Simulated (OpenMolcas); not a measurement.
# Ru²⁺ among point charges: CASSCF levels and susceptibility, part 2 of 2

Aim: the splitting of the states of Ru²⁺ in the field of 6 point charges, its lowest levels with spin-orbit coupling and its magnetic susceptibility.

OpenMolcas 26.06; ANO-RCC-VDZP, DKH2, active space 6 electrons in 5 orbitals (4d), orbitals: per spin and parity. Surroundings: 6 point charges of -1.7 e arranged as a tetragonal octahedron (D4h), 1.97 Å from the ion, with the axial distance 2.187 Å. The active orbitals were held to one l. Earlier steps stand in the parts before.

## (6) State interaction with spin-orbit coupling

The input, a.inp:

```
&RASSI
NrOfJobIphs=3 5 45 50
1 2 3 4 5
1 2 3 4 5 6 7 8 9 10 11 12 13 14 15 16 17 18 19 20 21 22 23 24 25 26 27
28 29 30 31 32 33 34 35 36 37 38 39 40 41 42 43 44 45
1 2 3 4 5 6 7 8 9 10 11 12 13 14 15 16 17 18 19 20 21 22 23 24 25 26 27
28 29 30 31 32 33 34 35 36 37 38 39 40 41 42 43 44 45 46 47 48 49 50
IphNames
JOB001
JOB002
JOB003
EJob
SpinOrbit
DIPRint=1.0
SOCoupling=1000.0
Subsets=2
Property=9
'ANGMOM' 1 'ANGMOM' 2 'ANGMOM' 3 'MLTPL  1' 1 'MLTPL  1' 2 'MLTPL  1' 3
'AMFI' 1 'AMFI' 2 'AMFI' 3
SOProperty=3
'ANGMOM' 1 'ANGMOM' 2 'ANGMOM' 3
```

The log of the run:

```text
SPIN-FREE ENERGIES:
  (Shifted by EMIN (a.u.) =      -4531.9071530054)

 SF State       Relative EMIN(au)   Rel lowest level(eV)    D:o, cm**(-1)      L_eff

     1             0.0000000000        0.0000000000              0.0000         2.0
     2             0.0000000000        0.0000000000              0.0000         2.0
     3             0.0147593956        0.4016236154           3239.3129         2.0
     6             0.0395082852        1.0750752073           8671.0663         3.8
     7             0.0395082852        1.0750752073           8671.0663         3.8
    51             0.0422208315        1.1488873530           9266.4014         4.7
     4             0.0436656226        1.1882021233           9583.4964         2.0
     8             0.0454070583        1.2355890016           9965.6974         4.0
     9             0.0506272749        1.3776383326          11111.4025         3.9
    10             0.0716913275        1.9508204022          15734.4277         4.4
    11             0.0716913275        1.9508204022          15734.4277         4.4
     5             0.0745958907        2.0298575934          16371.9056         2.0
    52             0.0754067283        2.0519216080          16549.8639         5.2
    53             0.0754067283        2.0519216080          16549.8639         5.2
    12             0.0773595620        2.1050609217          16978.4614         4.1
    13             0.0822512034        2.2381692636          18052.0525         4.5
    14             0.0822512034        2.2381692636          18052.0525         4.5
    54             0.0842797374        2.2933684876          18497.2643         5.3
    15             0.0864209294        2.3516332893          18967.2016         4.1
    16             0.0880647883        2.3963649697          19327.9870         3.9
    17             0.0880647883        2.3963649697          19327.9870         3.9
    18             0.1000864976        2.7234923430          21966.4472         4.6
    55             0.1010200211        2.7488948131          22171.3319         4.3
    19             0.1015757821        2.7640178398          22293.3073         3.5
    20             0.1032245897        2.8088841801          22655.1788         3.1
    21             0.1032245897        2.8088841801          22655.1788         3.1
    22             0.1052254714        2.8633309460          23094.3216         4.5
    56             0.1132195518        3.0808609545          24848.8194         5.7
    57             0.1132195518        3.0808609545          24848.8194         5.7
    58             0.1141943789        3.1073873513          25062.7692         4.6
    24             0.1147087942        3.1213853036          25175.6703         2.6
    23             0.1147087942        3.1213853036          25175.6703         2.6
    59             0.1193006912        3.2463371889          26183.4752         5.1
    25             0.1222345555        3.3261717033          26827.3840         3.3
    26             0.1247906941        3.3957277771          27388.3916         3.0
    60             0.1270210576        3.4564190589          27877.8998         4.5
    27             0.1281688414        3.4876518479          28129.8092         4.3
    28             0.1303166835        3.5460976089          28601.2061         4.1
    29             0.1303166835        3.5460976089          28601.2061         4.1
    61             0.1324248823        3.6034646207          29063.9022         4.5
Eigenvalues of complex Hamiltonian:
   -----------------------------------
  (Shifted by EMIN (a.u.) =      -4531.9071530054)

 SO State       Relative EMIN(au)   Rel lowest level(eV)    D:o, cm**(-1)     J-value

     1            -0.0032033075        0.0000000000              0.0000         2.3
     2            -0.0032033075        0.0000000000              0.0000         2.3
     3            -0.0028125242        0.0106337552             85.7670         3.0
     4            -0.0027512119        0.0123021493             99.2235         2.9
     5            -0.0018732590        0.0361924644            291.9119         3.1
     6            -0.0018732590        0.0361924644            291.9119         3.1
     7            -0.0011227013        0.0566161797            456.6403         3.1
     8             0.0001830024        0.0921461873            743.2091         2.8
     9             0.0011713510        0.1190405242            960.1266         2.3
    10             0.0011713510        0.1190405242            960.1266         2.3
    11             0.0128206958        0.4360353441           3516.8622         1.5
    12             0.0129392414        0.4392611343           3542.8800         1.5
    13             0.0139573858        0.4669662544           3766.3368         2.0
    14             0.0139573858        0.4669662544           3766.3368         2.0
    15             0.0142409149        0.4746814743           3828.5643         2.1
    16             0.0329825596        0.9846676083           7941.8799         3.3
    17             0.0354061870        1.0506178696           8473.8046         3.0
    18             0.0370661897        1.0957888437           8838.1331         2.4
    19             0.0382505500        1.1280169282           9098.0701         3.2
    20             0.0382505500        1.1280169282           9098.0701         3.2
    21             0.0425928855        1.2461778980          10051.1026         2.8
    22             0.0426714188        1.2483148969          10068.3386         2.6
    23             0.0428110422        1.2521142430          10098.9824         2.3
    24             0.0428161209        1.2522524423          10100.0971         2.6
    25             0.0428161209        1.2522524423          10100.0971         2.6
    26             0.0428255626        1.2525093627          10102.1693         2.3
    27             0.0448684285        1.3080985765          10550.5265         3.6
    28             0.0454106004        1.3228518251          10669.5195         3.3
    29             0.0454106004        1.3228518251          10669.5195         3.3
    30             0.0458405135        1.3345503586          10763.8746         3.4
    31             0.0506145601        1.4644587842          11811.6567         4.0
    32             0.0506145601        1.4644587842          11811.6567         4.0
    33             0.0548854885        1.5806766649          12749.0171         3.9
    34             0.0676851042        1.9289719524          15558.2080         3.2
    35             0.0678554401        1.9336070287          15595.5924         4.1
    36             0.0678554401        1.9336070288          15595.5924         4.1
    37             0.0709641053        2.0181981166          16277.8656         3.3
    38             0.0715691985        2.0346635411          16410.6682         3.7
    39             0.0716625139        2.0372027848          16431.1486         3.9
    40             0.0731125024        2.0766589802          16749.3842         2.4
    41             0.0731125024        2.0766589802          16749.3842         2.4
Weights of the five most important spin-orbit-free states for each spin-orbit state.

 SO State  Total energy (au)           Spin-free states, spin, and weights
 -------------------------------------------------------------------------------------------------------
    1        -0.003203       1 2.0  0.4898    2 2.0  0.4898    3 2.0  0.0111    8 1.0  0.0045   25 1.0  0.0021
    2        -0.003203       2 2.0  0.4898    1 2.0  0.4898    3 2.0  0.0111    8 1.0  0.0045   25 1.0  0.0021
    3        -0.002813       2 2.0  0.4785    1 2.0  0.4785    3 2.0  0.0229    6 1.0  0.0053    7 1.0  0.0053
    4        -0.002751       2 2.0  0.4842    1 2.0  0.4842    6 1.0  0.0075    7 1.0  0.0075    8 1.0  0.0066
    5        -0.001873       2 2.0  0.9478    6 1.0  0.0132    1 2.0  0.0120    3 2.0  0.0089    4 2.0  0.0084
    6        -0.001873       1 2.0  0.9478    7 1.0  0.0132    2 2.0  0.0120    3 2.0  0.0089    4 2.0  0.0084
    7        -0.001123       1 2.0  0.4774    2 2.0  0.4774    4 2.0  0.0135    9 1.0  0.0109    3 2.0  0.0058
    8         0.000183       1 2.0  0.4907    2 2.0  0.4907    3 2.0  0.0066    6 1.0  0.0045    7 1.0  0.0045
    9         0.001171       2 2.0  0.4917    1 2.0  0.4917    9 1.0  0.0098    4 2.0  0.0028   19 1.0  0.0012
   10         0.001171       1 2.0  0.4917    2 2.0  0.4917    9 1.0  0.0098    4 2.0  0.0028   19 1.0  0.0012
   11         0.012821       3 2.0  0.9464    7 1.0  0.0145    6 1.0  0.0145    5 2.0  0.0068   51 0.0  0.0032
   12         0.012939       3 2.0  0.9557    7 1.0  0.0112    6 1.0  0.0112    5 2.0  0.0069   11 1.0  0.0029
```

These steps: 24 s of run time, 1 thread of Arm Neoverse V1, shared host.

States without spin-orbit coupling:

| state | degeneracy | E (cm-1) | free-ion L (%) |
| --- | --- | --- | --- |
| 5E | 2 | 0 | D (100) |
| 5B2 | 1 | 3239 | D (100) |
| 3E | 2 | 8671 | H (46) |
| 1A1 | 1 | 9266 | G (52) |
| 5A1 | 1 | 9583 | D (100) |
| 3B2 | 1 | 9966 | G (38) |
| 3A2 | 1 | 11111 | H (49) |
| 3E | 2 | 15734 | H (63) |
| 5B1 | 1 | 16372 | D (100) |
| 1E | 2 | 16550 | I (57) |
| 3A2 | 1 | 16978 | H (53) |
| 3E | 2 | 18052 | H (64) |
| 1A2 | 1 | 18497 | I (63) |
| 3B1 | 1 | 18967 | G (48) |
| 3E | 2 | 19328 | G (57) |
| 3B2 | 1 | 21966 | H (57) |
| 1B2 | 1 | 22171 | I (41) |
| 3A2 | 1 | 22293 | P (37) |
| 3E | 2 | 22655 | G (37) |
| 3A1 | 1 | 23094 | H (57) |
| 1E | 2 | 24849 | I (90) |
| 1B1 | 1 | 25063 | G (63) |
| 3E | 2 | 25176 | F (45) |
| 1B2 | 1 | 26183 | I (66) |

With spin-orbit coupling:

| E (cm-1) | Degeneracy | Label | 2S+1 | g |
| --- | --- | --- | --- | --- |
| 0.0 | 2 | E | 5 | 0.00 0.00 9.93 |
| 85.8 | 1 | B2 | 5 |  |
| 99.2 | 1 | B1 | 5 |  |
| 291.9 | 2 | E | 5 | 0.00 0.00 2.08 |
| 456.6 | 1 | A1 | 5 |  |
| 743.2 | 1 | A2 | 5 |  |
| 960.1 | 2 | E | 5 | 0.00 0.00 5.86 |
| 3517 | 1 | A1 | 5 |  |
| 3543 | 1 | A2 | 5 |  |
| 3766 | 2 | E | 5 | 0.00 0.00 4.26 |
| 3829 | 1 | B2 | 5 |  |
| 7942 | 1 | A1 | 1 |  |
| 8474 | 1 | B1 | 3 |  |
| 8838 | 1 | B2 | 3 |  |
| 9098 | 2 | E | 3 | 0.00 0.00 1.62 |
| 10051 | 1 | A1 | 5 |  |
| 10068 | 1 | A2 | 3 |  |
| 10099 | 1 | B1 | 5 |  |
| 10100 | 2 | E | 5 | 0.00 0.00 3.92 |
| 10102 | 1 | B2 | 5 |  |
| 10551 | 1 | A1 | 3 |  |
| 10670 | 2 | E | 3 | 0.00 0.00 1.84 |
| 10764 | 1 | B1 | 3 |  |
| 11812 | 2 | E | 3 | 0.00 0.00 3.95 |

The table of states holds 24 of 76 computed; the rest, higher up, is left out. Principal g values are given for doublets only; a zero marks a field direction without first-order Zeeman splitting.

Powder χT (cm³ K/mol): 3.12 at 2 K, 3.17 at 5 K, 3.26 at 10 K, 3.44 at 20 K, 3.77 at 50 K, 3.92 at 100 K, 3.97 at 150 K, 3.98 at 200 K, 3.99 at 250 K, 3.98 at 300 K.

Orbitals of the lowest block (energies include the constant potential of the surroundings):

| shell | space | energy (hartree) | mean occupation | ⟨r²⟩ (bohr²) |
| --- | --- | --- | --- | --- |
| 1s | inactive | -814.9157 | 2.000 | 0.00147 |
| 2s | inactive | -118.5070 | 2.000 | 0.0249 |
| 2p | inactive | -105.7597 | 6.000 | 0.0197 |
| 3s | inactive | -20.5899 | 2.000 | 0.183 |
| 3p | inactive | -16.2776 | 6.000 | 0.187 |
| 3d | inactive | -9.3211 | 10.000 | 0.175 |
| 4s | inactive | -1.5687 | 2.000 | 1.19 |
| 4p | inactive | -0.2640 | 6.000 | 1.45 |
| 4d | RAS2 |  | 6.000 | 2.91 |

## (7) Summary of results

What follows sums up all 2 parts.

| quantity | value |
| --- | --- |
| method | CASSCF |
| spin-free ground state | 5E, 2-fold in its orbital part |
| first state of the same spin within the active space | 5B2 at 3240 cm⁻¹ |
| lowest level | 2-fold E, g = 0.00, 0.00, 9.93 |
| next level | 85.8 cm⁻¹ |
| χT at 300 K | 3.98 cm³ K/mol |
| effective moment at 300 K | 5.64 μB |

What this shows: The spin-free ground state (5E) comes to 100 % from free-ion D terms and keeps the highest spin of the shell. χT at 300 K is 3.98, against 3.01 cm³ K/mol for the spin alone, so orbital moment adds to it. An active space of the d shell alone favours high spin; real ions in strong fields can be low spin. The field of point charges can differ much from that of real complexes. With metal d orbitals alone active, the gaps between spin states are rough; where two lie within a few thousand cm-1, their order is open. This is an electrostatic model: the charges have no orbitals.
